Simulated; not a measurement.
# Br on a two-dimensional sheet of SbAs: a probe moved over the surface at fixed height, part 2 of 2

How does the energy of Br on a two-dimensional sheet of SbAs (2 atoms of substrate and one adsorbate in a 1 × 1 cell) change over two coordinates at once? A grid of runs gives the map.

DFT PBE+D3(BJ), scalar-relativistic, plane waves, PAW.

## Step 10: Grid point (1/6, 2/6) of the map's two axes

input.yaml

```yaml
crystal:
  lattice:
    - [3.8235949787, 0.0, 0.0]
    - [-1.9117974893, 3.3113303854, 0.0]
    - [0.0, 0.0, 18.5195066087]
  atoms:
    - { symbol: Sb, position: [0.3333333333, 0.6666666667, 0.2159884755] }
    - { symbol: As, position: [0.6666666667, 0.3333333333, 0.2980374545] }
    - { symbol: Br, position: [0.8333333333, 0.6666666667, 0.4600288112], spin: 1.0 }
basis:
  ecutwfc: 420
kpoints:
  mp_grid: { grid: [9, 9, 1] }
hamiltonian:
  xc: pbe
  dispersion: d3bj
scf:
  occupations: { method: gaussian, width: 0.05 }
output:
  forces: true
  eigenvalues: true
  populations: true
magnetization:
  spin_polarized: true
efield:
  axis: 3
  dipole_correction: true
  ramp_width: 0.04
```

The run is started by

```
> dft run input.yaml --threads 1 --pin off --max-ram 3072MiB --backend cpu --events-out ev --progress --plain --runs-dir out
```

Output, shortened:

```text
[...]
SCF converged after 19 iterations
Magnetization: 0.5573 μB (18.7786 up, 18.2214 down)
Absolute magnetization: 0.5676 μB (∫|ρ↑−ρ↓|, with the PAW one-centre terms)
Spin contamination: 0.0152 ħ² per cell (⟨S²⟩ above its minimum at these occupations)
Per-site moments (μB) at R_I (Å): [(0.00700139150932279, 1.1054840837880489), (0.008526386116636319, 1.1054840837880489), (0.47884670985586847, 1.3186021235967018)]
Free energy (F): -14123.790629 eV
[...]
E sigma→0 (E₀):  -14123.788725 eV
Entropy (-TS):   -0.003808 eV (-1.269 meV/atom)
Fermi energy:    -1.395124 eV
Dipole field:    D = -0.148329 V/Å  (p = -0.192206 e·Å, saw-weighted, corrected)
Work function:   Φ+ = 7.1702 eV   Φ− = 4.4233 eV
Levels:          The Fermi level and band energies are counted from a zero that moves with the ramp; work functions are not
[...]
--- Forces (eV/Å), atoms counted from 1 ---
  atom   1  Sb    -0.00000000    -0.17059587     0.16642947
  atom   2  As     0.00000000     0.19370192     0.43761837
  atom   3  Br    -0.00000000    -0.02310711    -0.60404553
[...]
--- Band table (eV; the first three rows and the last of 50) ---
  k-point 0 ↑: bands = ["-36.8673", "-36.8606", "-36.8575", "-36.8268", "-36.8236", "-30.1439", "-30.1437", "-30.1043", "-30.0982", "-30.0932", "-14.9503", "-14.1296", "-8.4977", "-3.3995", "-1.6889", "-1.6875", "-1.5535", "-1.4316", "-1.3308", "0.4424", "1.7093", "1.7172", "2.7569"]
[...]
--- Löwdin populations: 3 sites ---
  site symbol       q [e]    m [muB]
     0     Sb     14.7728     0.0136
     1     As     15.0018     0.0076
     2     Br      7.1246     0.5366
  spilling = 0.002725 (of n_electrons = 37.000000)
```

It took 93 s on 1 thread of Arm Neoverse N1, shared host; peak memory 0.56 GiB.

From the log: work function 7.17 eV (top face), 4.42 eV (bottom face); dipole along +c -0.192 e·Å per cell.

## Step 11: The run at (1/6, 4/6) of the map's two axes

Edit input.yaml of step 10 so:

```diff
@@ -8,3 +8,3 @@
     - { symbol: As, position: [0.6666666667, 0.3333333333, 0.2980374545] }
-    - { symbol: Br, position: [0.8333333333, 0.6666666667, 0.4600288112], spin: 1.0 }
+    - { symbol: Br, position: [0.8333333333, 1.0, 0.4600288112], spin: 1.0 }
 basis:
```

The run is started by

```
> dft run input.yaml --threads 1 --pin off --max-ram 3072MiB --backend cpu --events-out ev --progress --plain --runs-dir out
```

Output, shortened:

```text
[...]
SCF converged after 16 iterations
Magnetization: 0.6821 μB (18.8411 up, 18.1589 down)
Absolute magnetization: 0.6940 μB (∫|ρ↑−ρ↓|, with the PAW one-centre terms)
Spin contamination: 0.0144 ħ² per cell (⟨S²⟩ above its minimum at these occupations)
Per-site moments (μB) at R_I (Å): [(0.010737773801020041, 1.1054840837822193), (0.013764348294724092, 1.1054840837822193), (0.5997742342002926, 1.419548744894118)]
Free energy (F): -14123.776115 eV
[...]
E sigma→0 (E₀):  -14123.774466 eV
Entropy (-TS):   -0.003297 eV (-1.099 meV/atom)
Fermi energy:    -1.521642 eV
Dipole field:    D = -0.145395 V/Å  (p = -0.188405 e·Å, saw-weighted, corrected)
Work function:   Φ+ = 7.2839 eV   Φ− = 4.5913 eV
Levels:          The Fermi level and band energies are counted from a zero that moves with the ramp; work functions are not
[...]
--- Forces (eV/Å), atoms counted from 1 ---
  atom   1  Sb    -0.09347081     0.04483726     0.20549070
  atom   2  As     0.10506825    -0.05814700     0.30766738
  atom   3  Br    -0.01159703     0.01330944    -0.51315480
[...]
--- Band table (eV; the first three rows and the last of 82) ---
  k-point 0 ↑: bands = ["-36.8261", "-36.8227", "-36.8193", "-36.7978", "-36.7953", "-30.1254", "-30.1248", "-30.0769", "-30.0750", "-30.0657", "-15.0657", "-14.1164", "-8.4613", "-3.3001", "-1.7478", "-1.6677", "-1.6391", "-1.5918", "-1.4778", "0.4391", "1.7309", "1.7386", "2.7727"]
[...]
--- Löwdin populations: 3 sites ---
  site symbol       q [e]    m [muB]
     0     Sb     14.7693     0.0246
     1     As     15.0080     0.0150
     2     Br      7.1233     0.6429
  spilling = 0.002687 (of n_electrons = 37.000000)
```

It took 2 min on 1 thread of Arm Neoverse N1, shared host; peak memory 0.65 GiB.

Read from this run: work function 7.28 eV (top face), 4.59 eV (bottom face); dipole along +c -0.188 e·Å per cell.

## Step 12: Energy over the grid

10 points were computed, 26 more follow by symmetry. Energies in meV, from the lowest computed point:

| position of Br3 along the second surface vector, from above As2 ↓, position of Br3 along the first surface vector, from above As2 → | 0/6 | 1/6 | 2/6 | 3/6 | 4/6 | 5/6 |
| --- | --- | --- | --- | --- | --- | --- |
| 5/6 | 6.7 | 12.6 | 27.2 | 27.2 | 12.6 | 6.7 |
| 4/6 | 22.6 | 27.2 | 32.1 | 27.2 | 22.6 | 24.0 |
| 3/6 | 33.6 | 27.2 | 27.2 | 33.6 | 41.6 | 41.6 |
| 2/6 | 22.6 | 12.6 | 22.6 | 41.6 | 52.3 | 41.6 |
| 1/6 | 6.7 | 6.7 | 24.0 | 41.6 | 41.6 | 24.0 |
| 0/6 | 0.0 | 6.7 | 22.6 | 33.6 | 22.6 | 6.7 |

On the same grid, magnetic moment (μB per cell):

| position of Br3 along the second surface vector, from above As2 ↓, position of Br3 along the first surface vector, from above As2 → | 0/6 | 1/6 | 2/6 | 3/6 | 4/6 | 5/6 |
| --- | --- | --- | --- | --- | --- | --- |
| 5/6 | 0.55 | 0.56 | 0.68 | 0.68 | 0.56 | 0.55 |
| 4/6 | 0.60 | 0.68 | 0.72 | 0.68 | 0.60 | 0.61 |
| 3/6 | 0.70 | 0.68 | 0.68 | 0.70 | 0.68 | 0.68 |
| 2/6 | 0.60 | 0.56 | 0.60 | 0.68 | 0.71 | 0.68 |
| 1/6 | 0.55 | 0.55 | 0.61 | 0.68 | 0.68 | 0.61 |
| 0/6 | 0.52 | 0.55 | 0.60 | 0.70 | 0.60 | 0.55 |

Energy (meV) at eleven even steps along the easiest path on the interpolated surface, from (0/6, 0/6) of the map's two axes: 0.0, 2.9, 10.8, 20.9, 28.7, 27.5, 19.1, 10.6, 5.5, 1.8, 0.0.

## Step 13: Summary of results

This closing draws on all 2 parts.

```
                                                                          quantity                                                                                                           value
                                                                      lowest point                                           the top site over a surface As atom, (0/6, 0/6) of the map's two axes
                                                            highest computed point                                                     (4/6, 2/6) of the map's two axes, 52.3 meV above the lowest
                                                     magnetic moment (μB per cell)  0.52 at (0/6, 0/6) of the map's two axes to 0.72 at (2/6, 4/6) of the map's two axes; 0.52 at the lowest point
                                                               time for all points                                                                                 15 min on 1 thread, shared host
step 9, run with mp_grid.grid [4, 4, 1], scf.algorithm direct_min (against step 8)    +42.9 meV/atom; the absolute moment goes from 0.71 to 0.93 μB; the largest force goes from 0.48 to 0.40 eV/Å
```

The lowest computed point is at the top site over a surface As atom, (0/6, 0/6) of the map's two axes. The grid shows no other well, apart from its symmetry copies. The highest computed point, a threefold hollow over a second-layer Sb atom, (4/6, 2/6) of the map's two axes, lies 52.3 meV above the lowest. On the interpolated surface the easiest way out of the lowest well to its copy in the next cell or period passes a barrier of about 30 meV. The host is rigid and the atom is kept to this plane, so wells and barriers of the map are not those of diffusion. The runs treat Sb without spin-orbit coupling.
